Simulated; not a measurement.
# C4H12N2OW: one molecule under many settings, part 2 of 2

Gaussian basis; the settings change from run to run. Earlier steps stand in the parts before.

### Step 8. B3LYP/def2-TZVPP

Set apart from the defaults: charge +1, multiplicity 2, D4 dispersion.

File in.yaml:

```yaml
crystal:
  periodic: [false, false, false]
  atoms:
    - {symbol: C, position_ang: [0.276556, 1.358150, -2.361071]}
    - {symbol: N, position_ang: [0.507481, 0.556326, -1.214253]}
    - {symbol: W, position_ang: [0.147473, -0.381078, 0.223153]}
    - {symbol: C, position_ang: [0.630314, -2.376638, -0.350565]}
    - {symbol: N, position_ang: [-1.575344, -0.453484, 0.539543]}
    - {symbol: C, position_ang: [-2.974369, -0.237626, 0.550934]}
    - {symbol: O, position_ang: [1.170069, 0.157714, 1.718788]}
    - {symbol: C, position_ang: [2.086316, 1.152913, 2.074365]}
    - {symbol: H, position_ang: [0.672711, 0.863891, -3.255106]}
    - {symbol: H, position_ang: [-0.790995, 1.545071, -2.523863]}
    - {symbol: H, position_ang: [0.782688, 2.325551, -2.269656]}
    - {symbol: H, position_ang: [0.421408, -3.058244, 0.479813]}
    - {symbol: H, position_ang: [1.691164, -2.442115, -0.611122]}
    - {symbol: H, position_ang: [0.046294, -2.702757, -1.213143]}
    - {symbol: H, position_ang: [-3.503679, -1.194261, 0.475960]}
    - {symbol: H, position_ang: [-3.299956, 0.388788, -0.287778]}
    - {symbol: H, position_ang: [-3.295532, 0.243694, 1.481827]}
    - {symbol: H, position_ang: [1.588633, 1.931118, 2.661838]}
    - {symbol: H, position_ang: [2.875709, 0.709994, 2.688685]}
    - {symbol: H, position_ang: [2.543060, 1.612984, 1.191660]}
basis:
  gaussian: {orbitals: def2-TZVPP}
total_charge: 1
magnetization: {spin_polarized: true, initial_magnetization: 1}
hamiltonian: {xc: {name: B3LYP}, dispersion: d4}
output: {forces: true}
```

Run with:

```
$ dft run in.yaml --threads 5 --pin off --events-out ev --progress --plain --max-ram 66560MiB --backend cuda --devices 0, --max-vram 37GiB
```

What it wrote, shortened:

```text
Functional definition: B3LYP
  name "B3LYP"
  cite "Stephens, Devlin, Chabalowski & Frisch, J. Phys. Chem. 98, 11623 (1994) doi:10.1021/j100096a001"
  cite "Becke, Phys. Rev. A 38, 3098 (1988) doi:10.1103/PhysRevA.38.3098"
  cite "Lee, Yang & Parr, Phys. Rev. B 37, 785 (1988) doi:10.1103/PhysRevB.37.785"
  cite "Vosko, Wilk & Nusair, Can. J. Phys. 58, 1200 (1980) doi:10.1139/p80-159"
[...]
2269 factors; their error is unknown
[...]
mean field -11195.88446821 eV, -411.4411653637 hartree, gradient 9.5e-6 eV, S^2 0.776746; 7 other end points of the search recorded, 0 dependent functions left out
[...]
reference -11195.88483728 eV, -411.4411789266 hartree; 36, 35 occupied and 405, 406 virtual orbitals, 2269 factors
Total energy: -11196.59057705 eV, -411.4671143849 hartree
Atom 0 at     0.276556     1.358150    -2.361071 Å, force     0.860290     0.338109    -0.519674 eV/Å
[...]
Atom 10 at     0.782688     2.325551    -2.269656 Å, force    -0.062903    -0.106172     0.032330 eV/Å
Atom 11 at     0.421408    -3.058244     0.479813 Å, force     0.011809     0.057646    -0.011598 eV/Å
Atom 12 at     1.691164    -2.442115    -0.611122 Å, force    -0.041656     0.072662     0.051132 eV/Å
Atom 13 at     0.046294    -2.702757    -1.213143 Å, force    -0.019185     0.052620     0.023050 eV/Å
Atom 14 at    -3.503679    -1.194261     0.475960 Å, force     0.088050     0.086354     0.006224 eV/Å
Atom 15 at    -3.299956     0.388788    -0.287778 Å, force     0.289437     0.178831     0.020726 eV/Å
Atom 16 at    -3.295532     0.243694     1.481827 Å, force     0.068080     0.181112    -0.049892 eV/Å
Atom 17 at     1.588633     1.931118     2.661838 Å, force    -0.017562    -0.115702    -0.087319 eV/Å
Atom 18 at     2.875709     0.709994     2.688685 Å, force    -0.128800    -0.009058    -0.096564 eV/Å
Atom 19 at     2.543060     1.612984     1.191660 Å, force    -0.105500    -0.090550     0.073350 eV/Å
Dipole moment:    -0.396940     0.413046    -0.197988 e Å
```

Run time: 22 s. Hardware: 1 × H100 (card shared with other runs) with 5 threads of AMD EPYC 7R13, shared host; peak host memory 1.1 GiB.

Largest force 4.976 eV/Å, ⟨S²⟩ 0.777.

### Step 9. wB97M-V/def2-SVPD

Options: charge +1, multiplicity 2, restricted open-shell orbitals, the search for lower states set to light.

Edit in.yaml of step 8 so:

```diff
@@ -24,6 +24,7 @@
 basis:
-  gaussian: {orbitals: def2-TZVPP}
+  gaussian: {orbitals: def2-SVPD}
 total_charge: 1
-magnetization: {spin_polarized: true, initial_magnetization: 1}
-hamiltonian: {xc: {name: B3LYP}, dispersion: d4}
+magnetization: {spin_polarized: false, initial_magnetization: 1}
+hamiltonian: {xc: {name: wB97M-V}}
+scf: {lower_state_search: light}
 output: {forces: true}
```

The command is unchanged.

What it wrote, shortened:

```text
Functional definition: wB97M-V
  name "wB97M-V"
  cite "Mardirossian & Head-Gordon, J. Chem. Phys. 144, 214110 (2016) doi:10.1063/1.4952647"
  cite "Becke, J. Chem. Phys. 107, 8554 (1997) doi:10.1063/1.475007"
  cite "Vydrov & Van Voorhis, J. Chem. Phys. 133, 244103 (2010) doi:10.1063/1.3521275"
  # Of w^i u^j: cxij and so on, Table III.
[...]
  gx(w, u) = 1 - cx + cx01*u + cx10*w
  gss(w, u) = css00 + css04*u^4 + css10*w + css20*w^2 + css43*w^4*u^3
  gos(w, u) = cos00 + cos10*w + (cos20 + cos21*u)*w^2 + (cos60 + cos61*u)*w^6
[...]
      + integral(e_c_pw_mod_opposite_spin*gos(b97_w_opposite, b97_u_opposite)) + vv10(b, c)
2310 factors; their error is unknown
880 factors; integrals over basis functions are off by at most 3.5e-6 eV
[...]
Atom 10 at     0.782688     2.325551    -2.269656 Å, force     0.069138     0.063699     0.067087 eV/Å
Atom 11 at     0.421408    -3.058244     0.479813 Å, force    -0.043670    -0.103180     0.205201 eV/Å
Atom 12 at     1.691164    -2.442115    -0.611122 Å, force     0.206757     0.042297    -0.033117 eV/Å
Atom 13 at     0.046294    -2.702757    -1.213143 Å, force    -0.142787    -0.048181    -0.216519 eV/Å
Atom 14 at    -3.503679    -1.194261     0.475960 Å, force    -0.012770    -0.097537    -0.018924 eV/Å
Atom 15 at    -3.299956     0.388788    -0.287778 Å, force     0.243339     0.383868    -0.171476 eV/Å
Atom 16 at    -3.295532     0.243694     1.481827 Å, force     0.061263     0.355822     0.167237 eV/Å
Atom 17 at     1.588633     1.931118     2.661838 Å, force    -0.134803     0.024771     0.041917 eV/Å
Atom 18 at     2.875709     0.709994     2.688685 Å, force     0.037366    -0.099866     0.038906 eV/Å
Atom 19 at     2.543060     1.612984     1.191660 Å, force    -0.017985    -0.003406    -0.131766 eV/Å
Dipole moment:    -0.559624     0.352309    -0.131939 e Å
```

It took 32 s on 1 × H100 (card shared with other runs) with 5 threads of AMD EPYC 7R13, shared host; peak host memory 1.4 GiB.

Largest force 6.376 eV/Å.

### Step 10. All runs side by side

```
              level  charge  multiplicity  geometry  functions  energy (eV)     time
 r2SCAN/def2-mTZVPP       0             1   relaxed        244   -11197.521     29 s
     B97/def2-mTZVP       0             1   relaxed        210   -11198.257     12 s
 SVWN5/ANO-RCC-VTZP       0             3   relaxed        482  -448358.489  2.5 min
 rPW86-PBE/def2-SVP       0             1    shaken        190   -11208.049     54 s
   BHLYP/def2-mTZVP       0             1   relaxed        210   -11191.055     43 s
revPBE/ANO-RCC-VTZP       0             1    shaken        482  -448700.997  2.9 min
   B3LYP/def2-TZVPP       1             2   relaxed        441   -11196.591     22 s
  wB97M-V/def2-SVPD       1             2   relaxed        274   -11176.242     32 s
```

### Step 11. What came out

The summary covers parts 1 to 2.

| quantity | value |
| --- | --- |
| runs | 8 |
| quickest | B97/def2-mTZVP, 12 s |
| slowest | revPBE/ANO-RCC-VTZP, 2.9 min |
| spread of total energies, same state and geometry | 7.2 eV |
| dipole, same state and geometry | 1.46 to 1.50 D |

Run time spans a factor of 14, from B97/def2-mTZVP to revPBE/ANO-RCC-VTZP. The jobs differ in tasks and options as well as level. At the PBE0-D4/def2-TZVP geometry and in the same state, the sound runs without point charges leave forces up to 0.79 eV/Å (r2SCAN/def2-mTZVPP), against 133.9 eV/Å where the atoms were moved. At that geometry and state the dipole changes by 3 % between the lowest and highest value.
